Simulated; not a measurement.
# TaGa3: guest atoms put in, part 2 of 3

The task, for TaGa3: relax the crystal and test it as a host for H.

DFT PBE, scalar-relativistic, plane waves, PAW. The steps go on from the part before.

## 7. A loose first relaxation

input.yaml reads:

```yaml
crystal:
  lattice:
    - [-1.914681156, 1.914681156, 4.3771876443]
    - [1.914681156, -1.914681156, 4.3771876443]
    - [1.914681156, 1.914681156, -4.3771876443]
  atoms:
    - { symbol: Ta, position: [1.0, 0.0, 0.0] }
    - { symbol: Ga, position: [0.5, 0.5, 0.0] }
    - { symbol: Ga, position: [0.75, 0.25, 0.5] }
    - { symbol: Ga, position: [0.25, 0.75, 0.5] }
    - { symbol: H, position: [0.2777777778, 0.2777777778, 0.0] }
    - { symbol: H, position: [0.7222222222, 0.7222222222, 0.0] }
basis:
  ecutwfc: 420
kpoints:
  mp_grid: { grid: [8, 8, 8] }
hamiltonian:
  xc: pbe
scf:
  occupations: { method: gaussian, width: 0.1 }
output:
  forces: true
  stress: true
  eigenvalues: true
relax:
  adjacent_minimum: "off"
  f_tol: 0.0325
  max_steps: 70
  cell: { stress_tol: 0.24 }
```

Started as:

```sh
> dft run input.yaml --threads 2 --pin off --max-ram 5120MiB --backend cpu --events-out ev --progress --plain --runs-dir out
```

The program printed (excerpt; [...] marks lines left out):

```text
Warning: RAYON_NUM_THREADS=2 ignored (pool sized by the plan → 2); use --threads N
[...]
Pseudopotentials: kind: paw
Pseudopotential: Ta, paw, valence charge 13, recommended cutoff 420 eV (normal), Ta.paw
Pseudopotential: Ga, paw, valence charge 13, recommended cutoff 420 eV (normal), Ga.paw
Pseudopotential: H, paw, valence charge 1, recommended cutoff 420 eV (normal), H.paw
Functional definition: PBE
[...]
Crystal: 6 atoms, lattice volume = 64.187 Å³
[...]
relax step   5: F+E_penalty+E_count = -21311.46733622 eV  Δ(F+E_penalty+E_count) = -2.563e-2 eV  max|allowed force component| = 5.407e-2 eV/Å  Δτ_max = 0.0564 Å  P = -0.168 GPa  Ω = 74.260 Å³  energy of the carried Pulay correction = -8.984e-3 eV  (6 SCF iters, dr2 threshold 6.00e-7 eV, accepted)
[...]
SCF iter   4: F=—  HF=-21311.467778 eV  |F-HF|=—  |Δ(HF+E_count)|=   4.60e-7  Δρ=2.95e-5  dr2=3.62e-7  ethr=8.16e-10  ⟨swp⟩=8.6  Hψ=11205  notcnv=0
```

## 8. More of the same log: 2 H put on empty site 1 of 1 host cells, relaxed

Output, continued:

```text
SCF iter   5: F=-21311.467777 eV  HF=-21311.467777 eV  |F-HF|=3.35e-8  |Δ(HF+E_count)|=   2.78e-7  Δρ=1.09e-5  dr2=6.62e-8  ethr=6.70e-10  ⟨swp⟩=5.0  Hψ=8230  notcnv=0
SCF 6 converged in 5 iterations: F = -21311.467777 eV  dr2 = 6.62e-8
relax step   6: F+E_penalty+E_count = -21311.46777720 eV  Δ(F+E_penalty+E_count) = -4.410e-4 eV  max|allowed force component| = 1.937e-3 eV/Å  Δτ_max = 0.0062 Å  P = +0.006 GPa  Ω = 74.196 Å³  energy of the carried Pulay correction = -8.931e-3 eV  (5 SCF iters, dr2 threshold 4.41e-7 eV, accepted)
[... 1 set-up line as earlier in the session ...]
iter 1 solved again at ethr=2.00e-7 eV; its pass at ethr=3.10e-3 eV (dr2=1.08e-4 eV) is discarded
SCF iter   1: F=—  HF=-21311.474479 eV  |F-HF|=—  |Δ(HF+E_count)|=         —  Δρ=2.22e-3  dr2=1.05e-4  ethr=2.00e-7  ⟨swp⟩=2.2  Hψ=12404  notcnv=0
preconditioner: auto → Kerker (q_TF=auto, 2.588 Å⁻¹)  [metal: Δε(μ)=0.008 eV  Ē_g=13.812 eV  σ=0.100 eV  W_gap=0.05  n_scr=14 (ndim 8)  ℏωp=29.2 eV  f_vac=0.000  D(μ)=2.59/eV (n_scr^D=14)]
SCF iter   2: F=—  HF=-21311.481849 eV  |F-HF|=—  |Δ(HF+E_count)|=   7.37e-3  Δρ=1.13e-3  dr2=2.86e-5  ethr=1.95e-7  ⟨swp⟩=2.9  Hψ=3414  notcnv=0
SCF iter   3: F=—  HF=-21311.484350 eV  |F-HF|=—  |Δ(HF+E_count)|=   2.50e-3  Δρ=1.31e-4  dr2=1.22e-6  ethr=5.29e-8  ⟨swp⟩=2.0  Hψ=3212  notcnv=0
SCF iter   4: F=—  HF=-21311.484378 eV  |F-HF|=—  |Δ(HF+E_count)|=   2.81e-5  Δρ=1.41e-5  dr2=7.82e-8  ethr=2.27e-9  ⟨swp⟩=2.0  Hψ=3311  notcnv=0
SCF iter   5: F=—  HF=-21311.484378 eV  |F-HF|=—  |Δ(HF+E_count)|=   6.81e-8  Δρ=5.43e-6  dr2=1.44e-8  ethr=1.45e-10  ⟨swp⟩=2.1  Hψ=2558  notcnv=0
SCF iter   6: F=—  HF=-21311.484378 eV  |F-HF|=—  |Δ(HF+E_count)|=   8.85e-9  Δρ=1.50e-6  dr2=1.75e-9  ethr=2.66e-11  ⟨swp⟩=2.1  Hψ=3137  notcnv=0
SCF iter   7: F=-21311.484378 eV  HF=-21311.484378 eV  |F-HF|=2.04e-10  |Δ(HF+E_count)|=  2.18e-11  Δρ=4.34e-7  dr2=8.49e-11  ethr=2.56e-12  ⟨swp⟩=4.0  Hψ=6762  notcnv=0
SCF 7 converged in 7 iterations: F = -21311.484378 eV  dr2 = 8.49e-11
relax step   7: F+E_penalty+E_count = -21311.48437820 eV  Δ(F+E_penalty+E_count) = -1.660e-2 eV  max|allowed force component| = 2.123e-3 eV/Å  Δτ_max = 0.0000 Å  P = +0.219 GPa  Ω = 74.196 Å³  stress off target by 3.28e-1 GPa  SCF on the basis re-selected at this cell (its energy is not comparable with the rows above)  (7 SCF iters)
basis re-selected at this cell: Δ(F+E_penalty+E_count) = -1.660e-2 eV, ΔP = +0.213 GPa vs the last step (what re-selecting the basis moved, of the pressure what is left beyond the Pulay correction that the steps carried, after the strain that the cell walked since its last selection, with what the two solves' SCF thresholds leave and, on support functions, any second-order correction that the steps lacked; it is no measure of the basis error at this ecutwfc). This SCF's stress stands 3.28e-1 GPa from its target on what of the cell is left free (relax.cell.stress_tol is 2.40e-1 GPa) and its largest allowed force component is 2.12e-3 eV/Å (relax.f_tol is 3.25e-2 eV/Å): not within both, so this SCF does not close the relaxation
Crystal: 6 atoms, lattice volume = 74.367 Å³
Basis set: ecut = 420 eV, 1459 PW (Γ), exchange–correlation on 72×72×72 points (8 copies of the dense FFT grid, shifted against one another)
iter 1 solved again at ethr=1.28e-7 eV; its pass at ethr=3.10e-3 eV (dr2=6.92e-5 eV) is discarded
SCF iter   1: F=—  HF=-21311.484556 eV  |F-HF|=—  |Δ(HF+E_count)|=         —  Δρ=2.77e-4  dr2=8.22e-5  ethr=1.28e-7  ⟨swp⟩=2.2  Hψ=8805  notcnv=0
preconditioner: auto → Kerker (q_TF=auto, 2.587 Å⁻¹)  [metal: Δε(μ)=0.019 eV  Ē_g=13.807 eV  σ=0.100 eV  W_gap=0.11  n_scr=14 (ndim 8)  ℏωp=29.2 eV  f_vac=0.000  D(μ)=2.60/eV (n_scr^D=14)]
SCF iter   2: F=—  HF=-21311.484542 eV  |F-HF|=—  |Δ(HF+E_count)|=   1.44e-5  Δρ=1.42e-4  dr2=1.69e-5  ethr=1.28e-7  ⟨swp⟩=2.0  Hψ=2135  notcnv=0
SCF iter   3: F=—  HF=-21311.484539 eV  |F-HF|=—  |Δ(HF+E_count)|=   3.30e-6  Δρ=5.79e-5  dr2=3.37e-6  ethr=3.13e-8  ⟨swp⟩=2.2  Hψ=3405  notcnv=0
SCF iter   4: F=—  HF=-21311.484538 eV  |F-HF|=—  |Δ(HF+E_count)|=   1.05e-6  Δρ=2.03e-5  dr2=3.96e-7  ethr=6.24e-9  ⟨swp⟩=2.0  Hψ=3268  notcnv=0
SCF iter   5: F=-21311.484537 eV  HF=-21311.484537 eV  |F-HF|=1.88e-8  |Δ(HF+E_count)|=   9.03e-8  Δρ=7.61e-6  dr2=3.57e-8  ethr=4.98e-10  ⟨swp⟩=4.0  Hψ=6831  notcnv=0
SCF 8 converged in 5 iterations: F = -21311.484537 eV  dr2 = 3.57e-8
relax step   8: F+E_penalty+E_count = -21311.48453745 eV  Δ(F+E_penalty+E_count) = -1.593e-4 eV  max|allowed force component| = 1.423e-3 eV/Å  Δτ_max = 0.0021 Å  P = +0.036 GPa  Ω = 74.367 Å³  energy of the carried Pulay correction = -1.249e-4 eV  (5 SCF iters, dr2 threshold 2.69e-7 eV, accepted)
iter 1 solved again at ethr=1.04e-8 eV; its pass at ethr=3.10e-3 eV (dr2=5.63e-6 eV) is discarded
SCF iter   1: F=—  HF=-21311.484554 eV  |F-HF|=—  |Δ(HF+E_count)|=         —  Δρ=2.10e-4  dr2=7.10e-7  ethr=1.04e-8  ⟨swp⟩=3.2  Hψ=14070  notcnv=0
preconditioner: auto → Kerker (q_TF=auto, 2.587 Å⁻¹)  [metal: Δε(μ)=0.021 eV  Ē_g=13.804 eV  σ=0.100 eV  W_gap=0.12  n_scr=14 (ndim 8)  ℏωp=29.2 eV  f_vac=0.000  D(μ)=2.61/eV (n_scr^D=14)]
SCF iter   2: F=—  HF=-21311.484637 eV  |F-HF|=—  |Δ(HF+E_count)|=   8.30e-5  Δρ=1.06e-4  dr2=1.89e-7  ethr=1.31e-9  ⟨swp⟩=1.0  Hψ=1947  notcnv=0
SCF iter   3: F=—  HF=-21311.484666 eV  |F-HF|=—  |Δ(HF+E_count)|=   2.84e-5  Δρ=2.83e-6  dr2=4.57e-9  ethr=3.50e-10  ⟨swp⟩=1.8  Hψ=3069  notcnv=0
SCF iter   4: F=-21311.484666 eV  HF=-21311.484666 eV  |F-HF|=2.36e-10  |Δ(HF+E_count)|=  2.00e-10  Δρ=9.39e-7  dr2=9.04e-10  ethr=2.56e-12  ⟨swp⟩=5.0  Hψ=7666  notcnv=0
SCF 9 converged in 4 iterations: F = -21311.484666 eV  dr2 = 9.04e-10
relax step   9: F+E_penalty+E_count = -21311.48466591 eV  Δ(F+E_penalty+E_count) = -1.285e-4 eV  max|allowed force component| = 1.405e-3 eV/Å  Δτ_max = 0.0000 Å  P = +0.035 GPa  Ω = 74.367 Å³  stress off target by 6.74e-2 GPa  SCF on the basis re-selected at this cell (its energy is not comparable with the rows above)  (4 SCF iters)
basis re-selected at this cell: Δ(F+E_penalty+E_count) = -1.285e-4 eV, ΔP = -0.001 GPa vs the last step (what re-selecting the basis moved, of the pressure what is left beyond the Pulay correction that the steps carried, after the strain that the cell walked since its last selection, with what the two solves' SCF thresholds leave and, on support functions, any second-order correction that the steps lacked; it is no measure of the basis error at this ecutwfc). This SCF's stress stands 6.74e-2 GPa from its target on what of the cell is left free (relax.cell.stress_tol is 2.40e-1 GPa) and its largest allowed force component is 1.41e-3 eV/Å (relax.f_tol is 3.25e-2 eV/Å): within both
SCF converged after 4 iterations
Free energy (F): -21311.484666 eV
Harris-Foulkes:  -21311.484666 eV  (|F-HF|=2.36e-10)
Internal energy: -21311.471597 eV  (E = F + TS)
E sigma→0 (E₀):  -21311.478132 eV
Entropy (-TS):   -0.013069 eV (-2.178 meV/atom)
Fermi energy:    13.042794 eV
--- Per-component energies (eV) ---
  E_band       = -175.559913
  E_kinetic    = 740.297044
  E_local      = -5783.237938  (includes V_loc(G=0)·N_el)
  E_nonlocal   = 1287.472940
  E_hartree    = 2661.131921
  E_xc         = -445.208310
  E_vxc        = -403.095563  (∫ρ·V_xc dr)
  E_paw        = -14358.899689  (= ΣΔE_a)
  E_vpaw       = -1339.257010  (= ΣTr[D̂ρ^β])
  E_aug_tail   = -0.002645  (compensation charges beyond the density's cutoff)
  E_ewald      = -5413.024920
  E_smearing   = -0.013069  (= −TS)
  E_closure    = -0.000000  (closes the sum)
  Σ components = -21311.484666   (vs F -21311.484666, Δ=0.00e0)
--- Forces (eV/Å), atoms counted from 1 ---
  atom   1  Ta    -0.00000000     0.00000000     0.00000000
  atom   2  Ga     0.00000000     0.00000000     0.00000000
  atom   3  Ga     0.00000000     0.00000000     0.00000000
  atom   4  Ga     0.00000000    -0.00000000     0.00000000
  atom   5  H      0.00000000     0.00000000     0.00140510
  atom   6  H      0.00000000     0.00000000    -0.00140510
  max |Σ_I F_I| component: 8.67e-19 eV/Å
--- Stress (GPa, compression-positive) ---
        0.018089       0.000000       0.000000
        0.000000       0.018089      -0.000000
        0.000000       0.000000       0.067353
  P = ⅓ Tr σ = 0.0345 GPa (0.345 kbar)
--- Band table (eV; the first three rows and the last of 59) ---
  k-point 0: bands = ["-55.6026", "-22.1518", "-22.1518", "-22.0311", "-2.3873", "-2.3476", "-2.3136", "-2.1599", "-2.1599", "-2.1520", "-2.1520", "-2.0856", "-2.0497", "-2.0138", "-2.0029", "-2.0000", "-1.9783", "-1.9783", "-1.9692", "0.5911", "7.5524", "8.8045", "9.9157", "9.9157", "10.4277", "10.4915", "10.8429", "13.1395", "13.7331", "13.7331", "14.3854", "15.9655", "16.8402"]
  k-point 1: bands = ["-55.6026", "-22.1539", "-22.1535", "-22.0310", "-2.3592", "-2.3277", "-2.2826", "-2.1642", "-2.1583", "-2.1573", "-2.1444", "-2.0924", "-2.0472", "-2.0217", "-2.0094", "-2.0084", "-1.9931", "-1.9929", "-1.9632", "0.8569", "7.6958", "7.6978", "8.5640", "10.2509", "10.2781", "11.2400", "11.5988", "12.6045", "13.7585", "14.0916", "14.3458", "16.9161", "16.9887"]
  k-point 2: bands = ["-55.6025", "-22.1588", "-22.1577", "-22.0307", "-2.2934", "-2.2926", "-2.2084", "-2.1835", "-2.1597", "-2.1541", "-2.1312", "-2.1117", "-2.1019", "-2.0446", "-2.0282", "-2.0249", "-2.0046", "-1.9683", "-1.9584", "1.6424", "6.5236", "7.3391", "7.9099", "9.1399", "9.8684", "10.5285", "12.8282", "13.7111", "14.1245", "14.3740", "14.6672", "16.6041", "16.9117"]
  k-point 58: bands = ["-55.6026", "-22.1521", "-22.1521", "-22.0352", "-2.4733", "-2.3305", "-2.2797", "-2.2797", "-2.2114", "-2.1370", "-2.0725", "-2.0693", "-2.0546", "-2.0546", "-2.0287", "-1.9692", "-1.9501", "-1.9501", "-1.9058", "2.1288", "4.2913", "6.9076", "8.7753", "10.2728", "10.2728", "12.7014", "12.7014", "13.2503", "15.0300", "15.3223", "15.3266", "17.1103", "17.4812"]
--- Relaxed structure (7 steps of the walk, 7 accepted, 2 SCFs on fresh bases) ---
  F+E_penalty+E_count = -21311.48466591 eV   max|allowed force component| = 1.405e-3 eV/Å   (the final SCF, on the basis selected at the relaxed cell)
  cell:  # Å, volume = 74.3671 Å³
    - [-2.1023973265912153, 2.1023973265912153, 4.206214819880876]
    - [2.1023973265912153, -2.1023973265912153, 4.206214819880876]
    - [2.1023973265912153, 2.1023973265912153, -4.206214819880876]
  atoms:
    - { symbol: Ta, position: [1.0, 0.0, 0.0] }
    - { symbol: Ga, position: [0.5, 0.5, -3.069947701899666e-35] }
    - { symbol: Ga, position: [0.7499999999999999, 0.25000000000000006, 0.49999999999999994] }
    - { symbol: Ga, position: [0.25000000000000006, 0.7499999999999999, 0.49999999999999994] }
    - { symbol: H, position: [0.2234544893740178, 0.2234544893740178, 1.346682641608262e-35] }
    - { symbol: H, position: [0.7765455106259822, 0.7765455106259822, 1.0004924283602589e-35] }
```

It took 37 s on 2 threads of Intel Xeon Platinum 8259CL at 2.50GHz (Skylake/Cascade Lake), shared host; peak memory 0.5 GiB.

Relaxation path:

| step | energy from step 1 (eV/cell) | largest force component (eV/Å) | pressure (GPa) | volume (Å³) |
| --- | --- | --- | --- | --- |
| 1 | 0.0000 | 0.9572 | 17.99 | 64.19 |
| 2 | -0.8434 | 1.1789 | 1.42 | 71.88 |
| 3 | -1.4725 | 0.9737 | -0.45 | 73.32 |
| 4 | -1.7021 | 0.4738 | 1.84 | 73.44 |
| 5 | -1.7277 | 0.0541 | -0.17 | 74.26 |
| 6 | -1.7282 | 0.0019 | 0.01 | 74.20 |
| 7 | -1.7448 | 0.0021 | 0.22 | 74.20 |
| 8 | -1.7449 | 0.0014 | 0.04 | 74.37 |
| 9 | -1.7450 | 0.0014 | 0.03 | 74.37 |

Step 1 is the start. Steps 7, 9 repeat the geometry before on a plane-wave basis chosen anew for that cell, so the energy can jump there without any move; the table keeps such jumps.

| input's cell | before | after | change |
| --- | --- | --- | --- |
| a (Å) | 5.147 | 5.151 | +0.1 % |
| b (Å) | 5.147 | 5.151 | +0.1 % |
| c (Å) | 5.147 | 5.151 | +0.1 % |
| α (°) | 136.32 | 131.82 | -4.50° |
| β (°) | 136.32 | 131.82 | -4.50° |
| γ (°) | 63.48 | 70.51 | +7.03° |
| volume (Å³/atom) | 10.70 | 12.39 | +15.9 % |

The largest move, 0.46 Å, apart from the change of the cell, is shared by several atoms, H5 among them.

(Part 2 of 3 ends here.)
